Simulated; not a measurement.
# CO2: field gradients as cell or settings change, part 2 of 4

Aim: follow the field gradients at the nuclei of CO2 through further changes. The cell is a structure deposited in the COD. Its positions were relaxed in an earlier run. Planned: a check of algorithm with method with width; a check of magnetization with lower_state_search; a check of dispersion with algorithm; equal xy, yz and zx shear strains of +1 %.

DFT, PBE, plane-wave PAW, default files, scalar-relativistic, as far as a step names no other. Earlier steps stand in the parts before.

### Step 3. Settings changed: magnetization = spin_polarized: true, scf.lower_state_search = off

input.yaml

```yaml
crystal:
  lattice:
    - [5.62, 0.0, 0.0]
    - [0.0, 5.62, 0.0]
    - [0.0, 0.0, 5.62]
  atoms:
    - { symbol: C, position: [0.0, 0.0, 0.0], spin: 0.2 }
    - { symbol: C, position: [0.5, 0.0, 0.5], spin: 0.2 }
    - { symbol: C, position: [0.5, 0.5, 0.0], spin: 0.2 }
    - { symbol: C, position: [0.0, 0.5, 0.5], spin: 0.2 }
    - { symbol: O, position: [0.1200165074, 0.1200165074, 0.1200165074], spin: 0.2 }
    - { symbol: O, position: [0.3799834926, 0.8799834926, 0.6200165074], spin: 0.2 }
    - { symbol: O, position: [0.6200165074, 0.3799834926, 0.8799834926], spin: 0.2 }
    - { symbol: O, position: [0.8799834926, 0.6200165074, 0.3799834926], spin: 0.2 }
    - { symbol: O, position: [0.8799834926, 0.8799834926, 0.8799834926], spin: 0.2 }
    - { symbol: O, position: [0.6200165074, 0.1200165074, 0.3799834926], spin: 0.2 }
    - { symbol: O, position: [0.3799834926, 0.6200165074, 0.1200165074], spin: 0.2 }
    - { symbol: O, position: [0.1200165074, 0.3799834926, 0.6200165074], spin: 0.2 }
kpoints:
  mp_grid: { grid: [4, 4, 4] }
scf:
  occupations: { method: fermi_dirac, width: 0.02 }
  lower_state_search: "off"
hamiltonian:
  xc: pbe
  pseudopotentials: { kind: paw }
output:
  forces: true
  stress: true
  populations: true
  efg: { quadrupole_moments_barn: { O: -0.02558 }, contact_densities: true }
magnetization:
  spin_polarized: true
```

Command:

```
dft run input.yaml --threads 1 --pin off --max-ram 2560MiB --backend cpu --events-out ev --progress --plain --runs-dir out
```

The program printed:

```text
Warning: RAYON_NUM_THREADS=1 ignored (pool sized by the plan → 1); use --threads N
Engine: dft, aarch64-unknown-linux-gnu
Pseudopotentials: kind: paw
Pseudopotential: C, paw, valence charge 4, recommended cutoff 420 eV (normal), C.paw
Pseudopotential: O, paw, valence charge 6, recommended cutoff 420 eV (normal), O.paw
Functional definition: PBE
  parameter kappa = 0.804
  parameter beta = 0.06672455060314922
  exchange = pbe_x(kappa = kappa, mu = beta*pi^2/3)
  correlation = pbe_c(beta = beta)
Crystal: 12 atoms, lattice volume = 177.504 Å³
Basis set: ecut = 420 eV, 3431 PW (Γ), exchange–correlation on 80×80×80 points (8 copies of the dense FFT grid, shifted against one another)
Bands: 46, of which v1, the nominal top of the filled ones, is band 32 counted from 1 (31 counted from 0)
Symmetry: 24 space group operations
Space group: Pa-3 (ITA 205), of the structure as read, at distance tolerance 5.6e-5 Å
Magnetic group: BNS 205.33 (UNI 1535), of the structure as read, at distance tolerance 5.6e-5 Å
k-points: 11 of 64
Non-local potential: C, projectors of the file, l = 0: 2, l = 1: 2, l = 2: 1
Non-local potential: O, projectors of the file, l = 0: 2, l = 1: 2, l = 2: 1
PAW form: soft (Blöchl's): semilocal exchange-correlation on the pseudo side does not see the compensation charge
PAW one-centre angular grid: C, 110 points (default); XC on 64 Gauss nodes
PAW one-centre angular grid: O, 110 points (default); XC on 64 Gauss nodes
Initial density: superposition of atomic densities (chi_scale 0.1, normalization cell, long waves kept (reshape's long-wave potential 0.01 eV rms))
Starting moments: Σ|m| = 2.4 μB on 12 of 12 sites
Initial wavefunctions: pseudopotential atomic-orbital guess
Functional: x = pbe(κ = 0.804, μ = 0.2195149727645171), c = pbe(β = 0.06672455060314922)
SCF iter   1: F=—  HF=-5542.921727 eV  |F-HF|=—  |Δ(HF+E_count)|=         —  Δρ=5.96e-2 (↑4.11e-2 ↓5.96e-2)  dr2=1.25e1  dr2_m=3.86e-1  M=0.000 μB ∫|m|=0.130 μB  β_m=0.30  ethr=3.10e-3  ⟨swp⟩=6.8  Hψ=4265  notcnv=0
preconditioner: auto → Resta (q_TF=auto, 2.302 Å⁻¹)  ε∞=2.7  [insulator: Δε(μ)=7.650 eV  Ē_g=17.277 eV  σ=0.020 eV  W_gap=1.00  n_scr=32 (ndim 8)  ℏωp=22.3 eV  f_vac=0.086  D(μ)=0.00/eV (n_scr^D=0)  ε∞_Penn≈2.7]
spin=Collinear: Resta preconditioning applied to the charge; magnetization (m = ρ↑ − ρ↓) channel mixes plain (no charge-response kernel on spin).
SCF iter   2: F=—  HF=-5540.337906 eV  |F-HF|=—  |Δ(HF+E_count)|=    2.58e0  Δρ=3.36e-2 (↑2.41e-2 ↓3.36e-2)  dr2=3.35e0  dr2_m=1.94e-1  M=0.000 μB ∫|m|=0.099 μB  β_m=0.30  ethr=3.10e-3  ⟨swp⟩=2.0  Hψ=1976  notcnv=0  defer=136
SCF iter   3: F=—  HF=-5539.642418 eV  |F-HF|=—  |Δ(HF+E_count)|=   6.95e-1  Δρ=1.61e-2 (↑1.49e-2 ↓1.61e-2)  dr2=5.96e-1  dr2_m=9.81e-2  M=0.000 μB ∫|m|=0.076 μB  β_m=0.30  ethr=3.10e-3  ⟨swp⟩=2.8  Hψ=1874  notcnv=0  defer=136
SCF iter   4: F=—  HF=-5539.562239 eV  |F-HF|=—  |Δ(HF+E_count)|=   8.02e-2  Δρ=7.43e-3 (↑7.43e-3 ↓5.29e-3)  dr2=3.78e-2  dr2_m=4.93e-2  M=0.000 μB ∫|m|=0.057 μB  β_m=0.30  ethr=9.31e-4  ⟨swp⟩=2.6  Hψ=1692  notcnv=0  defer=136
SCF iter   5: F=—  HF=-5539.577087 eV  |F-HF|=—  |Δ(HF+E_count)|=   1.48e-2  Δρ=4.39e-3 (↑4.39e-3 ↓3.70e-3)  dr2=5.67e-3  dr2_m=2.51e-2  M=0.000 μB ∫|m|=0.043 μB  β_m=0.30  ethr=5.90e-5  ⟨swp⟩=3.0  Hψ=1641  notcnv=0  defer=144
SCF iter   6: F=—  HF=-5539.584783 eV  |F-HF|=—  |Δ(HF+E_count)|=   7.70e-3  Δρ=2.87e-3 (↑2.81e-3 ↓2.87e-3)  dr2=4.27e-4  dr2_m=1.28e-2  M=0.000 μB ∫|m|=0.032 μB  β_m=0.30  ethr=8.86e-6  ⟨swp⟩=2.3  Hψ=1588  notcnv=0  defer=148
SCF iter   7: F=—  HF=-5539.588316 eV  |F-HF|=—  |Δ(HF+E_count)|=   3.53e-3  Δρ=2.04e-3 (↑1.98e-3 ↓2.04e-3)  dr2=2.30e-5  dr2_m=6.58e-3  M=0.000 μB ∫|m|=0.024 μB  β_m=0.30  ethr=6.67e-7  ⟨swp⟩=2.2  Hψ=1530  notcnv=0  defer=148
Mixer restart at iter 7: flushing history
spin-set hold released at iteration 7 (site moments contracting): the magnetisation degrees of freedom join the quasi-Newton model from the next iteration; the mixer history was flushed
SCF iter   8: F=—  HF=-5539.589748 eV  |F-HF|=—  |Δ(HF+E_count)|=   1.43e-3  Δρ=1.46e-3 (↑1.43e-3 ↓1.46e-3)  dr2=1.02e-5  dr2_m=3.39e-3  M=0.000 μB ∫|m|=0.018 μB  β_m=0.65  ethr=3.59e-8  ⟨swp⟩=2.1  Hψ=1634  notcnv=0  defer=148
SCF iter   9: F=—  HF=-5539.591231 eV  |F-HF|=—  |Δ(HF+E_count)|=   1.48e-3  Δρ=6.15e-5 (↑3.03e-5 ↓6.15e-5)  dr2=5.59e-6  dr2_m=2.31e-6  M=0.000 μB ∫|m|=0.002 μB  β_m=0.63  ethr=1.59e-8  ⟨swp⟩=3.5  Hψ=2202  notcnv=0  defer=148
SCF iter  10: F=—  HF=-5539.591228 eV  |F-HF|=—  |Δ(HF+E_count)|=   2.49e-6  Δρ=3.27e-5 (↑3.27e-5 ↓1.34e-5)  dr2=1.07e-6  dr2_m=6.65e-7  M=0.000 μB ∫|m|=0.001 μB  β_m=0.63  ethr=8.74e-9  ⟨swp⟩=2.1  Hψ=1524  notcnv=0  defer=148
SCF iter  11: F=—  HF=-5539.591229 eV  |F-HF|=—  |Δ(HF+E_count)|=   4.85e-7  Δρ=1.24e-5 (↑1.24e-5 ↓9.03e-6)  dr2=2.42e-8  dr2_m=1.83e-7  M=0.000 μB ∫|m|=0.001 μB  β_m=0.81  ethr=1.56e-10  ⟨swp⟩=10.5  Hψ=5165  notcnv=0
iter 12 did not close the SCF: its close was put off for a magnetic moment that had not settled (scf_convergence_deferred on its scf_iter line)
SCF iter  12: F=-5539.591229 eV  HF=-5539.591229 eV  |F-HF|=2.44e-8  |Δ(HF+E_count)|=   1.96e-7  Δρ=4.45e-6 (↑4.45e-6 ↓3.48e-6)  dr2=2.85e-9  dr2_m=2.51e-8  M=0.000 μB ∫|m|=0.000 μB  β_m=0.91  ethr=3.79e-11  ⟨swp⟩=5.0  Hψ=3262  notcnv=0
iter 13 did not close the SCF: its close was put off for a magnetic moment that had not settled (scf_convergence_deferred on its scf_iter line)
SCF iter  13: F=-5539.591229 eV  HF=-5539.591229 eV  |F-HF|=6.84e-10  |Δ(HF+E_count)|=   2.94e-8  Δρ=8.45e-7 (↑8.45e-7 ↓5.55e-7)  dr2=1.30e-10  dr2_m=7.76e-10  M=0.000 μB ∫|m|=0.000 μB  β_m=0.87  ethr=4.46e-12  ⟨swp⟩=1.3  Hψ=2982  notcnv=0
SCF iter  14: F=-5539.591229 eV  HF=-5539.591229 eV  |F-HF|=5.46e-12  |Δ(HF+E_count)|=  8.81e-10  Δρ=7.22e-8 (↑7.22e-8 ↓5.18e-8)  dr2=9.80e-13  dr2_m=6.15e-12  M=0.000 μB ∫|m|=0.000 μB  ethr=1.00e-12  ⟨swp⟩=1.2  Hψ=2673  notcnv=0
WARN: the starting moments were not kept: the SCF closed with an absolute magnetisation of 3.8e-6 μB, where they sum to 2.4 μB in size (12 sites). That is at most 0.1 of that sum. Measured as dr2_m measures the in/out step, that magnetisation stands 1.5e-12 eV from none, at or under the dr2_threshold of 1.0e-7 eV: it is no larger than a step whose dr2_m would equal this threshold. The system may hold no moment; this SCF shows only that its start led to no more than that. To try another start: raise the starting moments (crystal.atoms[].spin, magnetization.per_species, magnetization.initial_magnetization, or on a non-collinear deck that types none of these the spinor_matrix: blocks that start its atoms; where the total moment is fixed, keep their sum and leave initial_magnetization as it is; typed ones take the place of any that the run laid by itself, positive ones on a crystal's lanthanoids without a Hubbard term where scf.initial_density.shell_occupations: [] is typed) or, if the notice of its spin-set hold's release reads "site moments contracting" or "site moments show no strong build", lengthen the hold (scf.mixing.spin_hold: { on: { confirm: 4 } }). Each may lead to a state that holds a moment. A second SCF, from the converged charge density, with the starting moments and any scf.initial_density.shell_occupations laid on it anew, would have followed, and was not run: the deck does not ask for one (magnetization.retry_lost_moments is false, the default). To let it run, set magnetization.retry_lost_moments: true and run the deck again, where that key's refused combinations let it; where memory then withholds it, that run's warning says so.
SCF 1 converged in 14 iterations: F = -5539.591229 eV  dr2 = 9.80e-13
SCF converged after 14 iterations
Magnetization: 0.0000 μB (32.0000 up, 32.0000 down)
Absolute magnetization: 0.0000 μB (∫|ρ↑−ρ↓|, with the PAW one-centre terms)
Spin contamination: 0.0000 ħ² per cell (⟨S²⟩ above its minimum at these occupations)
Per-site moments (μB) at R_I (Å): [(-1.0559692950529018e-7, 0.48190549676295097), (-1.0559692951145576e-7, 0.48190549676295097), (-1.0559692948712961e-7, 0.48190549676295097), (-1.0559692949788312e-7, 0.48190549676295097), (1.8007184919974965e-7, 0.48190549676295097), (1.8007184922146148e-7, 0.48190549676295097), (1.8007184921783944e-7, 0.48190549676295097), (1.8007184922162313e-7, 0.48190549676295097), (1.800718492447132e-7, 0.48190549676295125), (1.800718491787415e-7, 0.48190549676295097), (1.8007184921656659e-7, 0.48190549676295097), (1.8007184920595588e-7, 0.48190549676295097)]
Free energy (F): -5539.591229 eV
Harris-Foulkes:  -5539.591229 eV  (|F-HF|=5.46e-12)
Internal energy: -5539.591229 eV  (E = F + TS)
E sigma→0 (E₀):  -5539.591229 eV
Fermi energy:    1.268247 eV
--- Per-component energies (eV) ---
  E_band       = -595.854785
  E_kinetic    = 1741.463436
  E_local      = -4802.203368  (includes V_loc(G=0)·N_el)
  E_nonlocal   = 500.026089
  E_hartree    = 1624.097377
  E_xc         = -766.007819
  E_vxc        = -968.099130  (∫ρ·V_xc dr)
  E_paw        = -1663.578560  (= ΣΔE_a)
  E_vpaw       = -315.256238  (= ΣTr[D̂ρ^β])
  E_aug_tail   = 0.019655  (compensation charges beyond the density's cutoff)
  E_ewald      = -2173.408040
  E_smearing   = -0.000000  (= −TS)
  E_closure    = 0.000000  (closes the sum)
  Σ components = -5539.591229   (vs F -5539.591229, Δ=0.00e0)
--- Forces (eV/Å), atoms counted from 1 ---
  atom   1  C      0.00000000    -0.00000000    -0.00000000
  atom   2  C      0.00000000    -0.00000000    -0.00000000
  atom   3  C     -0.00000000    -0.00000000    -0.00000000
  atom   4  C     -0.00000000    -0.00000000    -0.00000000
  atom   5  O      0.01094529     0.01094529     0.01094529
  atom   6  O     -0.01094529    -0.01094529     0.01094529
  atom   7  O      0.01094529    -0.01094529    -0.01094529
  atom   8  O     -0.01094529     0.01094529    -0.01094529
  atom   9  O     -0.01094529    -0.01094529    -0.01094529
  atom  10  O      0.01094529     0.01094529    -0.01094529
  atom  11  O     -0.01094529     0.01094529     0.01094529
  atom  12  O      0.01094529    -0.01094529     0.01094529
  max |Σ_I F_I| component: 3.47e-18 eV/Å
--- Stress (GPa, compression-positive) ---
        1.387818       0.000000       0.000000
        0.000000       1.387818       0.000000
        0.000000       0.000000       1.387818
  P = ⅓ Tr σ = 1.3878 GPa (13.878 kbar)
--- PAW observables at the nuclei: V_zz in 10²¹ V/m², potentials from the cell's mean, atoms counted from 1 ---
  atom   1  C  V_zz =    -2.925166   η = 0.0000   by run symmetry: allowed
            electrostatic potential = -404.528460 V   contact ρ = 869.148105 e/Å³   contact ρ_s (e/Å³): all electrons -0.000002, valence -0.000002
  atom   2  C  V_zz =    -2.925166   η = 0.0000   by run symmetry: allowed
            electrostatic potential = -404.528460 V   contact ρ = 869.148105 e/Å³   contact ρ_s (e/Å³): all electrons -0.000002, valence -0.000002
  atom   3  C  V_zz =    -2.925166   η = 0.0000   by run symmetry: allowed
            electrostatic potential = -404.528460 V   contact ρ = 869.148105 e/Å³   contact ρ_s (e/Å³): all electrons -0.000002, valence -0.000002
  atom   4  C  V_zz =    -2.925166   η = 0.0000   by run symmetry: allowed
            electrostatic potential = -404.528460 V   contact ρ = 869.148105 e/Å³   contact ρ_s (e/Å³): all electrons -0.000002, valence -0.000002
  atom   5  O  V_zz =    +7.173800   η = 0.0000   by run symmetry: allowed   C_q = -4.4372 MHz
            electrostatic potential = -613.744436 V   contact ρ = 2159.340166 e/Å³   contact ρ_s (e/Å³): all electrons +0.000002, valence +0.000003
  atom   6  O  V_zz =    +7.173800   η = 0.0000   by run symmetry: allowed   C_q = -4.4372 MHz
            electrostatic potential = -613.744436 V   contact ρ = 2159.340166 e/Å³   contact ρ_s (e/Å³): all electrons +0.000002, valence +0.000003
  atom   7  O  V_zz =    +7.173800   η = 0.0000   by run symmetry: allowed   C_q = -4.4372 MHz
            electrostatic potential = -613.744436 V   contact ρ = 2159.340166 e/Å³   contact ρ_s (e/Å³): all electrons +0.000002, valence +0.000003
  atom   8  O  V_zz =    +7.173800   η = 0.0000   by run symmetry: allowed   C_q = -4.4372 MHz
            electrostatic potential = -613.744436 V   contact ρ = 2159.340166 e/Å³   contact ρ_s (e/Å³): all electrons +0.000002, valence +0.000003
  atom   9  O  V_zz =    +7.173800   η = 0.0000   by run symmetry: allowed   C_q = -4.4372 MHz
            electrostatic potential = -613.744436 V   contact ρ = 2159.340166 e/Å³   contact ρ_s (e/Å³): all electrons +0.000002, valence +0.000003
  atom  10  O  V_zz =    +7.173800   η = 0.0000   by run symmetry: allowed   C_q = -4.4372 MHz
            electrostatic potential = -613.744436 V   contact ρ = 2159.340166 e/Å³   contact ρ_s (e/Å³): all electrons +0.000002, valence +0.000003
  atom  11  O  V_zz =    +7.173800   η = 0.0000   by run symmetry: allowed   C_q = -4.4372 MHz
            electrostatic potential = -613.744436 V   contact ρ = 2159.340166 e/Å³   contact ρ_s (e/Å³): all electrons +0.000002, valence +0.000003
  atom  12  O  V_zz =    +7.173800   η = 0.0000   by run symmetry: allowed   C_q = -4.4372 MHz
            electrostatic potential = -613.744436 V   contact ρ = 2159.340166 e/Å³   contact ρ_s (e/Å³): all electrons +0.000002, valence +0.000003
--- Band table (eV; the first three rows and the last of 22) ---
  k-point 0 ↑: bands = ["-22.6353", "-22.4262", "-22.4262", "-22.4262", "-21.5156", "-21.5156", "-21.5156", "-21.4616", "-7.3998", "-7.3998", "-7.3998", "-7.2176", "-6.8054", "-6.8054", "-6.8054", "-6.0737", "-6.0737", "-6.0114", "-5.9226", "-5.9226", "-5.9226", "-5.4761", "-5.4761", "-5.4761", "-2.8776", "-2.8776", "-2.8776", "-2.3353", "-2.3353", "-2.3353", "-2.1434", "-2.1434", "4.6482", "5.8804", "5.8804", "5.8804", "6.1388", "6.1388", "6.7127", "6.7127", "6.7127", "8.7291", "8.7291", "8.7291", "11.5320", "11.5320"]
  k-point 1 ↑: bands = ["-22.6066", "-22.4590", "-22.4261", "-22.4261", "-21.5141", "-21.5138", "-21.5078", "-21.4696", "-7.4519", "-7.4468", "-7.4355", "-7.3307", "-6.6617", "-6.6511", "-6.6132", "-6.1395", "-6.0659", "-6.0042", "-5.9683", "-5.9601", "-5.8675", "-5.6287", "-5.5583", "-5.5360", "-2.7782", "-2.7734", "-2.7645", "-2.3708", "-2.3685", "-2.2952", "-2.2423", "-2.1615", "5.0485", "5.8241", "5.9639", "5.9945", "5.9960", "6.1779", "6.5737", "6.6187", "6.6370", "7.7318", "9.0018", "9.0120", "11.1376", "11.1596"]
  k-point 2 ↑: bands = ["-22.5347", "-22.5347", "-22.4259", "-22.4259", "-21.5123", "-21.5123", "-21.4888", "-21.4888", "-7.4759", "-7.4759", "-7.4508", "-7.4508", "-6.4367", "-6.4367", "-6.3801", "-6.3801", "-6.0425", "-6.0425", "-6.0066", "-6.0066", "-5.7530", "-5.7530", "-5.6744", "-5.6744", "-2.6408", "-2.6408", "-2.4964", "-2.4964", "-2.4366", "-2.4366", "-2.2168", "-2.2168", "5.8201", "5.8201", "6.0238", "6.0238", "6.2683", "6.2683", "6.3281", "6.3281", "6.5132", "6.5132", "9.3606", "9.3606", "10.6883", "10.6883"]
  k-point 10 ↓: bands = ["-22.4780", "-22.4780", "-22.4780", "-22.4780", "-21.5036", "-21.5036", "-21.5036", "-21.5036", "-7.3511", "-7.3511", "-7.3511", "-7.3511", "-6.8471", "-6.8471", "-6.8471", "-6.8471", "-5.7086", "-5.7086", "-5.7086", "-5.7086", "-5.6631", "-5.6631", "-5.6631", "-5.6631", "-2.4652", "-2.4652", "-2.4652", "-2.4652", "-2.4536", "-2.4536", "-2.4536", "-2.4536", "5.8168", "5.8168", "5.8168", "5.8168", "6.7092", "6.7092", "6.7092", "6.7092", "7.5448", "7.5448", "7.5448", "7.5448", "10.0864", "10.0864"]
--- Löwdin populations: 12 sites ---
  site symbol       q [e]    m [muB]
     0      C      3.2224    -0.0000
     1      C      3.2224    -0.0000
     2      C      3.2224    -0.0000
     3      C      3.2224    -0.0000
     4      O      6.2745     0.0000
     5      O      6.2745     0.0000
     6      O      6.2745     0.0000
     7      O      6.2745     0.0000
     8      O      6.2745     0.0000
     9      O      6.2745     0.0000
    10      O      6.2745     0.0000
    11      O      6.2745     0.0000
  spilling = 0.014291 (of n_electrons = 64.000000)
```

Run time: 17 s. Hardware: 1 thread of Arm Neoverse V2, shared host; peak memory 0.48 GiB.

State: gap on the mesh 6.79 eV, largest force 0.019 eV/Å, pressure 1.4 GPa.

What changed since step 1 (V_zz in 10²¹ V/m²):

```csv
site,atoms,"V_zz, PBE relaxed","V_zz, new settings","η, PBE relaxed","η, new settings"
C,"1, 2, 3, …",-2.93,-2.93,0.00,0.00
O,"5, 6, 7, …",7.17,7.17,0.00,0.00
```

The sizes of the gradients above 0.15 moved by less than 0.1 % at any site. The free energy stayed within 0.1 meV/atom.

[end of part 2 of 4]
